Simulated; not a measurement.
# CsHgCl3: an energy map of one atom, part 2 of 2

This session takes CsHgCl3 and sets out to map the energy of atom 1 (Cs) over a plane.

DFT r2SCAN, scalar-relativistic, plane waves, PAW.

### Step 6. Point p = -0.300, q = 0.000

The input, input.yaml:

```yaml
crystal:
  lattice:
    - [5.44, 0.0, 0.0]
    - [0.0, 5.44, 0.0]
    - [0.0, 0.0, 5.44]
  atoms:
    - { symbol: Cs, position: [-0.0551470588, 0.0, 0.0] }
    - { symbol: Hg, position: [0.5, 0.5, 0.5] }
    - { symbol: Cl, position: [0.0, 0.5, 0.5] }
    - { symbol: Cl, position: [0.5, 0.0, 0.5] }
    - { symbol: Cl, position: [0.5, 0.5, 0.0] }
basis:
  ecutwfc: 500
kpoints:
  mp_grid: { grid: [10, 10, 10] }
hamiltonian:
  xc: r2scan
scf:
  occupations: { method: gaussian, width: 0.15 }
output:
  forces: true
  stress: true
  eigenvalues: true
```

Started as:

```console
dft run input.yaml --threads 1 --pin off --max-ram 2560MiB --backend cpu --events-out ev --progress --plain --runs-dir out
```

The program printed:

```text
[... 39 lines left out ...]
SCF 1 converged in 7 iterations: F = -22771.341586 eV  dr2 = 1.25e-8
SCF converged after 7 iterations
Free energy (F): -22771.341586 eV
Harris-Foulkes:  -22771.341586 eV  (|F-HF|=2.34e-9)
Internal energy: -22771.339884 eV  (E = F + TS)
E sigma→0 (E₀):  -22771.340735 eV
Entropy (-TS):   -0.001702 eV (-0.340 meV/atom)
Fermi energy:    3.119976 eV
--- Per-component energies (eV) ---
  E_band       = -711.511455
  E_kinetic    = 1223.389996
  E_local      = -5282.616620  (includes V_loc(G=0)·N_el)
  E_nonlocal   = 191.733578
  E_hartree    = 2200.491340
  E_xc         = -680.347374
  E_vxc        = -827.208427  (∫ρ·V_xc dr)
  E_paw        = -17064.593929  (= ΣΔE_a)
  E_vpaw       = -465.331183  (= ΣTr[D̂ρ^β])
  E_aug_tail   = 0.000535  (compensation charges beyond the density's cutoff)
  E_vtau       = 47.532933  (kinetic-family band-sum trace: ∫τ·v_τ [+ j·A + Jᵃ·Aᵃ] dr)
  E_ewald      = -3358.889142
  E_core_change = -0.508269  (= ΣΔE_core)
  E_smearing   = -0.001702  (= −TS)
  E_closure    = 0.000000  (closes the sum)
  Σ components = -22771.341586   (vs F -22771.341586, Δ=0.00e0)
--- Forces (eV/Å), atoms counted from 1 ---
  atom   1  Cs     0.18028752    -0.00000000     0.00000000
  atom   2  Hg    -0.04894952     0.00000000     0.00000000
  atom   3  Cl    -0.02689541    -0.00000000     0.00000000
  atom   4  Cl    -0.05220703     0.00000000     0.00000000
  atom   5  Cl    -0.05220703     0.00000000     0.00000000
  max |Σ_I F_I| component: 2.85e-5 eV/Å
--- Stress (GPa, compression-positive) ---
       -1.674324       0.000000       0.000000
        0.000000      -1.685170       0.000000
        0.000000       0.000000      -1.685170
  P = ⅓ Tr σ = -1.6816 GPa (-16.816 kbar)
--- Band table (eV; the first three rows and the last of 126) ---
  k-point 0: bands = ["-112.5342", "-60.4296", "-60.4296", "-60.4287", "-17.0378", "-11.3522", "-10.9447", "-10.9262", "-3.5271", "-3.5271", "-3.5146", "-2.4134", "-2.4100", "-2.4100", "-2.1565", "-2.1537", "0.0753", "0.0753", "0.0799", "1.7233", "1.7295", "1.7295", "1.9296", "1.9387", "1.9387", "2.8660", "8.8941", "9.4356", "9.4509", "10.6905"]
  k-point 1: bands = ["-112.5342", "-60.4296", "-60.4296", "-60.4287", "-17.0373", "-11.3418", "-10.9470", "-10.9268", "-3.5252", "-3.5250", "-3.5128", "-2.4184", "-2.4152", "-2.4098", "-2.2741", "-2.1543", "0.0833", "0.0896", "0.1104", "1.7144", "1.7230", "1.7279", "1.8027", "1.9235", "1.9306", "3.1766", "9.0013", "9.5033", "9.5315", "10.7259"]
  k-point 2: bands = ["-112.5342", "-60.4296", "-60.4296", "-60.4287", "-17.0361", "-11.3137", "-10.9543", "-10.9274", "-3.5204", "-3.5195", "-3.5084", "-2.5503", "-2.4306", "-2.4288", "-2.4098", "-2.1543", "0.1037", "0.1146", "0.1835", "1.5781", "1.6874", "1.7241", "1.7265", "1.9043", "1.9073", "3.8651", "9.2884", "9.7047", "9.7674", "10.8185"]
  k-point 125: bands = ["-112.5342", "-60.4296", "-60.4296", "-60.4287", "-17.0265", "-10.9812", "-10.9812", "-10.9503", "-3.6520", "-3.6333", "-3.6333", "-3.2463", "-3.2425", "-2.5006", "-2.4994", "-2.4994", "-2.4339", "1.4268", "1.4316", "1.4316", "2.2041", "2.2366", "2.2366", "2.9650", "2.9771", "8.4641", "8.9802", "9.0149", "9.0149", "10.6662"]
```

Run time: 1.9 min. Hardware: 1 thread of Arm Neoverse V1, shared host; peak memory 0.95 GiB.

### Step 7. Point p = -0.300, q = -0.150

input.yaml: that of step 6 with these lines changed.

```diff
@@ -6,3 +6,3 @@
   atoms:
-    - { symbol: Cs, position: [-0.0551470588, 0.0, 0.0] }
+    - { symbol: Cs, position: [-0.0551470588, 0.0, -0.0275735294] }
     - { symbol: Hg, position: [0.5, 0.5, 0.5] }
```

Started as:

```console
dft run input.yaml --threads 1 --pin off --max-ram 2560MiB --backend cpu --events-out ev --progress --plain --runs-dir out
```

The program printed:

```text
Warning: RAYON_NUM_THREADS=1 ignored (pool sized by the plan → 1); use --threads N
[... 11 set-up lines as earlier in the session ...]
Crystal: 5 atoms, lattice volume = 160.989 Å³
Basis set: ecut = 500 eV, 4067 PW (Γ), exchange–correlation on 160×160×160 points (64 copies of the dense FFT grid, shifted against one another)
Bands: 30, of which v1, the nominal top of the filled ones, is band 25 counted from 1 (24 counted from 0)
Symmetry: 2 space group operations
Space group: Pm (ITA 6), of the structure as read, at distance tolerance 5.4e-5 Å
k-points: 312 of 1000 (time reversal used)
[... 13 set-up lines as earlier in the session ...]
SCF iter   1: F=—  HF=-22771.310202 eV  |F-HF|=—  |Δ(HF+E_count)|=         —  Δρ=5.75e-3  dr2=3.00e-2  dr2_τ=4.38e-2  ethr=1.77e-3  ⟨swp⟩=6.9  Hψ=42378  notcnv=0
preconditioner: auto → Resta (q_TF=auto, 2.245 Å⁻¹)  ε∞=3.5  [insulator: Δε(μ)=0.181 eV  Ē_g=11.811 eV  σ=0.150 eV  W_gap=0.56  n_scr=26 (ndim 8)  ℏωp=18.5 eV  f_vac=0.081  D(μ)=0.16/eV (n_scr^D=0)  ε∞_Penn≈3.5]
SCF iter   2: F=—  HF=-22771.333687 eV  |F-HF|=—  |Δ(HF+E_count)|=   2.35e-2  Δρ=2.97e-3  dr2=7.22e-3  dr2_τ=1.11e-3  ethr=6.00e-5  ⟨swp⟩=2.0  Hψ=19232  notcnv=0  defer=299
SCF iter   3: F=—  HF=-22771.333747 eV  |F-HF|=—  |Δ(HF+E_count)|=   6.06e-5  Δρ=5.53e-4  dr2=4.28e-4  dr2_τ=5.14e-5  ethr=1.44e-5  ⟨swp⟩=2.0  Hψ=10872  notcnv=0  defer=299
SCF iter   4: F=—  HF=-22771.333828 eV  |F-HF|=—  |Δ(HF+E_count)|=   8.13e-5  Δρ=1.20e-4  dr2=2.22e-5  dr2_τ=3.03e-6  ethr=8.55e-7  ⟨swp⟩=2.7  Hψ=16451  notcnv=0  defer=299
SCF iter   5: F=—  HF=-22771.333844 eV  |F-HF|=—  |Δ(HF+E_count)|=   1.59e-5  Δρ=3.50e-5  dr2=2.69e-6  dr2_τ=3.45e-7  ethr=4.44e-8  ⟨swp⟩=2.2  Hψ=14911  notcnv=0  defer=299
SCF iter   6: F=—  HF=-22771.333845 eV  |F-HF|=—  |Δ(HF+E_count)|=   6.98e-7  Δρ=5.98e-6  dr2=1.76e-7  dr2_τ=4.11e-9  ethr=5.38e-9  ⟨swp⟩=2.1  Hψ=15037  notcnv=0  defer=299
SCF iter   7: F=-22771.333845 eV  HF=-22771.333845 eV  |F-HF|=2.19e-9  |Δ(HF+E_count)|=   2.07e-8  Δρ=2.22e-6  dr2=1.25e-8  dr2_τ=7.55e-10  ethr=2.00e-10  ⟨swp⟩=10.2  Hψ=42115  notcnv=0
SCF 1 converged in 7 iterations: F = -22771.333845 eV  dr2 = 1.25e-8
SCF converged after 7 iterations
Free energy (F): -22771.333845 eV
Harris-Foulkes:  -22771.333845 eV  (|F-HF|=2.19e-9)
Internal energy: -22771.332140 eV  (E = F + TS)
E sigma→0 (E₀):  -22771.332992 eV
Entropy (-TS):   -0.001705 eV (-0.341 meV/atom)
Fermi energy:    3.115869 eV
--- Per-component energies (eV) ---
  E_band       = -711.615749
  E_kinetic    = 1223.460636
  E_local      = -5285.723221  (includes V_loc(G=0)·N_el)
  E_nonlocal   = 191.738748
  E_hartree    = 2201.973790
  E_xc         = -680.374902
  E_vxc        = -827.243018  (∫ρ·V_xc dr)
  E_paw        = -17064.595890  (= ΣΔE_a)
  E_vpaw       = -465.332072  (= ΣTr[D̂ρ^β])
  E_aug_tail   = 0.000533  (compensation charges beyond the density's cutoff)
  E_vtau       = 47.529808  (kinetic-family band-sum trace: ∫τ·v_τ [+ j·A + Jᵃ·Aᵃ] dr)
  E_ewald      = -3357.303565
  E_core_change = -0.508269  (= ΣΔE_core)
  E_smearing   = -0.001705  (= −TS)
  E_closure    = -0.000000  (closes the sum)
  Σ components = -22771.333845   (vs F -22771.333845, Δ=0.00e0)
--- Forces (eV/Å), atoms counted from 1 ---
  atom   1  Cs     0.19156930     0.00000000     0.10468430
  atom   2  Hg    -0.04978569     0.00000000    -0.02637290
  atom   3  Cl    -0.02618138     0.00000000    -0.02001722
  atom   4  Cl    -0.06458778     0.00000000    -0.04644527
  atom   5  Cl    -0.05099055     0.00000000    -0.01183904
  max |Σ_I F_I| component: 2.39e-5 eV/Å
--- Stress (GPa, compression-positive) ---
       -1.626827       0.000000       0.141968
        0.000000      -1.647492       0.000000
        0.141968       0.000000      -1.632791
  P = ⅓ Tr σ = -1.6357 GPa (-16.357 kbar)
--- Band table (eV; the first three rows and the last of 312) ---
  k-point 0: bands = ["-112.5386", "-60.4340", "-60.4340", "-60.4329", "-17.0305", "-11.3556", "-10.9478", "-10.9310", "-3.5250", "-3.5229", "-3.5058", "-2.4176", "-2.4145", "-2.4139", "-2.1606", "-2.1581", "0.0692", "0.0718", "0.0805", "1.7121", "1.7249", "1.7301", "1.9243", "1.9362", "1.9385", "2.8614", "8.8957", "9.4505", "9.4630", "10.7064"]
  k-point 1: bands = ["-112.5386", "-60.4340", "-60.4340", "-60.4329", "-17.0300", "-11.3453", "-10.9496", "-10.9319", "-3.5232", "-3.5208", "-3.5041", "-2.4224", "-2.4192", "-2.4145", "-2.2779", "-2.1590", "0.0797", "0.0851", "0.1091", "1.7041", "1.7228", "1.7233", "1.7986", "1.9221", "1.9283", "3.1726", "9.0031", "9.5166", "9.5449", "10.7353"]
  k-point 2: bands = ["-112.5386", "-60.4340", "-60.4340", "-60.4329", "-17.0288", "-11.3177", "-10.9558", "-10.9332", "-3.5186", "-3.5153", "-3.4998", "-2.5539", "-2.4345", "-2.4327", "-2.4145", "-2.1590", "0.0998", "0.1107", "0.1810", "1.5743", "1.6797", "1.7215", "1.7218", "1.9031", "1.9057", "3.8617", "9.2921", "9.7166", "9.7800", "10.8201"]
  k-point 311: bands = ["-112.5386", "-60.4340", "-60.4340", "-60.4329", "-17.0191", "-10.9882", "-10.9799", "-10.9567", "-3.6471", "-3.6315", "-3.6278", "-3.2504", "-3.2469", "-2.5044", "-2.5026", "-2.5015", "-2.4376", "1.4242", "1.4319", "1.4343", "2.1994", "2.2292", "2.2343", "2.9616", "2.9727", "8.4600", "8.9774", "9.0184", "9.0194", "10.6583"]
```

Run time: 4.7 min. Hardware: 1 thread of Arm Neoverse V1, shared host; peak memory 1.6 GiB.

### Step 8. At p = -0.150, q = 0.000

input.yaml: that of step 7 with these lines changed.

```diff
@@ -6,3 +6,3 @@
   atoms:
-    - { symbol: Cs, position: [-0.0551470588, 0.0, -0.0275735294] }
+    - { symbol: Cs, position: [-0.0275735294, 0.0, 0.0] }
     - { symbol: Hg, position: [0.5, 0.5, 0.5] }
```

Started as:

```console
dft run input.yaml --threads 1 --pin off --max-ram 2560MiB --backend cpu --events-out ev --progress --plain --runs-dir out
```

The program printed:

```text
[... 39 lines left out ...]
SCF 1 converged in 7 iterations: F = -22771.361031 eV  dr2 = 1.15e-8
SCF converged after 7 iterations
Free energy (F): -22771.361031 eV
Harris-Foulkes:  -22771.361031 eV  (|F-HF|=3.15e-9)
Internal energy: -22771.359339 eV  (E = F + TS)
E sigma→0 (E₀):  -22771.360185 eV
Entropy (-TS):   -0.001691 eV (-0.338 meV/atom)
Fermi energy:    3.131536 eV
--- Per-component energies (eV) ---
  E_band       = -711.213702
  E_kinetic    = 1223.191985
  E_local      = -5273.549603  (includes V_loc(G=0)·N_el)
  E_nonlocal   = 191.719350
  E_hartree    = 2196.158130
  E_xc         = -680.269104
  E_vxc        = -827.111372  (∫ρ·V_xc dr)
  E_paw        = -17064.588341  (= ΣΔE_a)
  E_vpaw       = -465.328559  (= ΣTr[D̂ρ^β])
  E_aug_tail   = 0.000534  (compensation charges beyond the density's cutoff)
  E_vtau       = 47.542977  (kinetic-family band-sum trace: ∫τ·v_τ [+ j·A + Jᵃ·Aᵃ] dr)
  E_ewald      = -3363.514022
  E_core_change = -0.508269  (= ΣΔE_core)
  E_smearing   = -0.001691  (= −TS)
  E_closure    = -0.000000  (closes the sum)
  Σ components = -22771.361031   (vs F -22771.361031, Δ=0.00e0)
--- Forces (eV/Å), atoms counted from 1 ---
  atom   1  Cs     0.08269716    -0.00000000     0.00000000
  atom   2  Hg    -0.02471499     0.00000000     0.00000000
  atom   3  Cl    -0.01344792    -0.00000000     0.00000000
  atom   4  Cl    -0.02224242     0.00000000     0.00000000
  atom   5  Cl    -0.02224242     0.00000000     0.00000000
  max |Σ_I F_I| component: 4.94e-5 eV/Å
--- Stress (GPa, compression-positive) ---
       -1.805446       0.000000       0.000000
        0.000000      -1.809984       0.000000
        0.000000       0.000000      -1.809984
  P = ⅓ Tr σ = -1.8085 GPa (-18.085 kbar)
--- Band table (eV; the first three rows and the last of 126) ---
  k-point 0: bands = ["-112.5217", "-60.4169", "-60.4169", "-60.4167", "-17.0592", "-11.3419", "-10.9267", "-10.9222", "-3.5388", "-3.5388", "-3.5359", "-2.3996", "-2.3987", "-2.3987", "-2.1432", "-2.1425", "0.0853", "0.0853", "0.0865", "1.7427", "1.7444", "1.7444", "1.9417", "1.9437", "1.9437", "2.8789", "8.8906", "9.3949", "9.3992", "10.6993"]
  k-point 1: bands = ["-112.5217", "-60.4169", "-60.4169", "-60.4167", "-17.0588", "-11.3315", "-10.9292", "-10.9224", "-3.5369", "-3.5366", "-3.5336", "-2.4047", "-2.4039", "-2.3986", "-2.2616", "-2.1426", "0.0937", "0.0953", "0.1208", "1.7310", "1.7406", "1.7422", "1.8057", "1.9341", "1.9356", "3.1898", "8.9993", "9.4745", "9.4821", "10.7314"]
  k-point 2: bands = ["-112.5217", "-60.4169", "-60.4169", "-60.4167", "-17.0577", "-11.3037", "-10.9371", "-10.9220", "-3.5317", "-3.5309", "-3.5279", "-2.5382", "-2.4177", "-2.4172", "-2.3984", "-2.1426", "0.1150", "0.1178", "0.1950", "1.5855", "1.6972", "1.7382", "1.7391", "1.9119", "1.9123", "3.8789", "9.2903", "9.7018", "9.7295", "10.8144"]
  k-point 125: bands = ["-112.5217", "-60.4169", "-60.4169", "-60.4167", "-17.0486", "-10.9618", "-10.9618", "-10.9541", "-3.6558", "-3.6511", "-3.6511", "-3.2326", "-3.2316", "-2.4915", "-2.4912", "-2.4912", "-2.4207", "1.4290", "1.4303", "1.4303", "2.2347", "2.2427", "2.2427", "2.9808", "2.9839", "8.4759", "8.9915", "9.0005", "9.0005", "10.6857"]
```

Run time: 1.9 min. Hardware: 1 thread of Arm Neoverse V1, shared host; peak memory 0.95 GiB.

### Step 9. At p = -0.150, q = -0.150

input.yaml: that of step 8 with these lines changed.

```diff
@@ -6,3 +6,3 @@
   atoms:
-    - { symbol: Cs, position: [-0.0275735294, 0.0, 0.0] }
+    - { symbol: Cs, position: [-0.0275735294, 0.0, -0.0275735294] }
     - { symbol: Hg, position: [0.5, 0.5, 0.5] }
```

Started as:

```console
dft run input.yaml --threads 1 --pin off --max-ram 2560MiB --backend cpu --events-out ev --progress --plain --runs-dir out
```

The program printed:

```text
Warning: RAYON_NUM_THREADS=1 ignored (pool sized by the plan → 1); use --threads N
[... 11 set-up lines as earlier in the session ...]
Crystal: 5 atoms, lattice volume = 160.989 Å³
Basis set: ecut = 500 eV, 4067 PW (Γ), exchange–correlation on 160×160×160 points (64 copies of the dense FFT grid, shifted against one another)
Bands: 30, of which v1, the nominal top of the filled ones, is band 25 counted from 1 (24 counted from 0)
[... 2 set-up lines as earlier in the session ...]
k-points: 186 of 1000 (time reversal used)
[... 13 set-up lines as earlier in the session ...]
SCF iter   1: F=—  HF=-22771.331082 eV  |F-HF|=—  |Δ(HF+E_count)|=         —  Δρ=5.75e-3  dr2=2.99e-2  dr2_τ=4.38e-2  ethr=1.77e-3  ⟨swp⟩=7.0  Hψ=25363  notcnv=0
preconditioner: auto → Resta (q_TF=auto, 2.245 Å⁻¹)  ε∞=3.5  [insulator: Δε(μ)=0.188 eV  Ē_g=11.816 eV  σ=0.150 eV  W_gap=0.58  n_scr=26 (ndim 8)  ℏωp=18.5 eV  f_vac=0.071  D(μ)=0.16/eV (n_scr^D=0)  ε∞_Penn≈3.5]
SCF iter   2: F=—  HF=-22771.354394 eV  |F-HF|=—  |Δ(HF+E_count)|=   2.33e-2  Δρ=2.97e-3  dr2=7.21e-3  dr2_τ=1.11e-3  ethr=5.99e-5  ⟨swp⟩=2.0  Hψ=11477  notcnv=0  defer=176
SCF iter   3: F=—  HF=-22771.354436 eV  |F-HF|=—  |Δ(HF+E_count)|=   4.27e-5  Δρ=5.51e-4  dr2=4.26e-4  dr2_τ=5.24e-5  ethr=1.44e-5  ⟨swp⟩=2.0  Hψ=6441  notcnv=0  defer=176
SCF iter   4: F=—  HF=-22771.354513 eV  |F-HF|=—  |Δ(HF+E_count)|=   7.61e-5  Δρ=1.21e-4  dr2=2.28e-5  dr2_τ=3.14e-6  ethr=8.51e-7  ⟨swp⟩=2.7  Hψ=9707  notcnv=0  defer=176
SCF iter   5: F=—  HF=-22771.354527 eV  |F-HF|=—  |Δ(HF+E_count)|=   1.41e-5  Δρ=3.51e-5  dr2=2.76e-6  dr2_τ=3.53e-7  ethr=4.56e-8  ⟨swp⟩=2.2  Hψ=8923  notcnv=0  defer=176
SCF iter   6: F=—  HF=-22771.354527 eV  |F-HF|=—  |Δ(HF+E_count)|=   6.83e-7  Δρ=5.97e-6  dr2=1.80e-7  dr2_τ=3.73e-9  ethr=5.52e-9  ⟨swp⟩=2.2  Hψ=9075  notcnv=0  defer=176
SCF iter   7: F=-22771.354527 eV  HF=-22771.354527 eV  |F-HF|=3.09e-9  |Δ(HF+E_count)|=   1.25e-8  Δρ=2.12e-6  dr2=1.16e-8  dr2_τ=5.73e-10  ethr=2.00e-10  ⟨swp⟩=10.1  Hψ=25127  notcnv=0
SCF 1 converged in 7 iterations: F = -22771.354527 eV  dr2 = 1.16e-8
SCF converged after 7 iterations
Free energy (F): -22771.354527 eV
Harris-Foulkes:  -22771.354527 eV  (|F-HF|=3.09e-9)
Internal energy: -22771.352832 eV  (E = F + TS)
E sigma→0 (E₀):  -22771.353680 eV
Entropy (-TS):   -0.001695 eV (-0.339 meV/atom)
Fermi energy:    3.127569 eV
--- Per-component energies (eV) ---
  E_band       = -711.314627
  E_kinetic    = 1223.258717
  E_local      = -5276.609152  (includes V_loc(G=0)·N_el)
  E_nonlocal   = 191.724132
  E_hartree    = 2197.620129
  E_xc         = -680.295496
  E_vxc        = -827.144139  (∫ρ·V_xc dr)
  E_paw        = -17064.590222  (= ΣΔE_a)
  E_vpaw       = -465.329445  (= ΣTr[D̂ρ^β])
  E_aug_tail   = 0.000533  (compensation charges beyond the density's cutoff)
  E_vtau       = 47.539629  (kinetic-family band-sum trace: ∫τ·v_τ [+ j·A + Jᵃ·Aᵃ] dr)
  E_ewald      = -3361.953204
  E_core_change = -0.508269  (= ΣΔE_core)
  E_smearing   = -0.001695  (= −TS)
  E_closure    = -0.000000  (closes the sum)
  Σ components = -22771.354527   (vs F -22771.354527, Δ=0.00e0)
--- Forces (eV/Å), atoms counted from 1 ---
  atom   1  Cs     0.08804066     0.00000000     0.08804066
  atom   2  Hg    -0.02512853     0.00000000    -0.02512853
  atom   3  Cl    -0.01306677     0.00000000    -0.02167951
  atom   4  Cl    -0.02814062     0.00000000    -0.02814062
  atom   5  Cl    -0.02167951     0.00000000    -0.01306677
  max |Σ_I F_I| component: 2.52e-5 eV/Å
--- Stress (GPa, compression-positive) ---
       -1.763433       0.000000       0.067918
        0.000000      -1.770454       0.000000
        0.067918       0.000000      -1.763433
  P = ⅓ Tr σ = -1.7658 GPa (-17.658 kbar)
--- Band table (eV; the first three rows and the last of 186) ---
  k-point 0: bands = ["-112.5259", "-60.4212", "-60.4212", "-60.4207", "-17.0519", "-11.3453", "-10.9306", "-10.9260", "-3.5357", "-3.5346", "-3.5277", "-2.4038", "-2.4030", "-2.4025", "-2.1473", "-2.1466", "0.0805", "0.0818", "0.0857", "1.7332", "1.7395", "1.7426", "1.9367", "1.9416", "1.9428", "2.8745", "8.8921", "9.4099", "9.4137", "10.7101"]
  k-point 1: bands = ["-112.5259", "-60.4212", "-60.4212", "-60.4207", "-17.0515", "-11.3351", "-10.9315", "-10.9275", "-3.5337", "-3.5324", "-3.5256", "-2.4085", "-2.4077", "-2.4032", "-2.2652", "-2.1471", "0.0902", "0.0916", "0.1187", "1.7230", "1.7373", "1.7374", "1.8016", "1.9324", "1.9337", "3.1859", "9.0010", "9.4886", "9.4968", "10.7333"]
  k-point 2: bands = ["-112.5259", "-60.4212", "-60.4212", "-60.4208", "-17.0504", "-11.3077", "-10.9380", "-10.9279", "-3.5284", "-3.5267", "-3.5203", "-2.5416", "-2.4215", "-2.4210", "-2.4031", "-2.1471", "0.1113", "0.1140", "0.1924", "1.5817", "1.6906", "1.7338", "1.7341", "1.9108", "1.9111", "3.8756", "9.2941", "9.7175", "9.7397", "10.8125"]
  k-point 185: bands = ["-112.5259", "-60.4212", "-60.4212", "-60.4208", "-17.0411", "-10.9684", "-10.9610", "-10.9601", "-3.6514", "-3.6482", "-3.6452", "-3.2368", "-3.2358", "-2.4950", "-2.4941", "-2.4936", "-2.4250", "1.4272", "1.4307", "1.4317", "2.2282", "2.2369", "2.2405", "2.9769", "2.9801", "8.4719", "8.9883", "9.0048", "9.0055", "10.6788"]
```

It took 2.8 min on 1 thread of Arm Neoverse V1, shared host; peak memory 1.2 GiB.

### Step 10. The scan collected

Energy above the undisturbed cell in eV/cell; points alike by symmetry are filled in, and a dash was not computed:

| p \ q | -0.300 | -0.150 | 0.000 | 0.150 | 0.300 |
| --- | --- | --- | --- | --- | --- |
| -0.300 | 0.058 | 0.033 | 0.026 | 0.033 | 0.058 |
| -0.150 | 0.033 | 0.013 | 0.006 | 0.013 | 0.033 |
| 0.000 | 0.026 | 0.006 | 0.000 | 0.006 | 0.026 |
| 0.150 | 0.033 | 0.013 | 0.006 | 0.013 | 0.033 |
| 0.300 | 0.058 | 0.033 | 0.026 | 0.033 | 0.058 |

Pressure in GPa:

| p \ q | -0.300 | -0.150 | 0.000 | 0.150 | 0.300 |
| --- | --- | --- | --- | --- | --- |
| -0.300 | -1.5 | -1.6 | -1.7 | -1.6 | -1.5 |
| -0.150 | -1.6 | -1.8 | -1.8 | -1.8 | -1.6 |
| 0.000 | -1.7 | -1.8 | -1.9 | -1.8 | -1.7 |
| 0.150 | -1.6 | -1.8 | -1.8 | -1.8 | -1.6 |
| 0.300 | -1.5 | -1.6 | -1.7 | -1.6 | -1.5 |

### Step 11. Results

This closing draws on all 2 parts.

| quantity | value |
| --- | --- |
| highest point | 0.058 eV/cell at (p, q) = (-0.300, -0.300) |
| lowest point away from the origin | 0.006 eV/cell at (-0.150, 0.000) |

What this shows: No computed point lies below the origin. Spin-orbit coupling is left out for Hg.
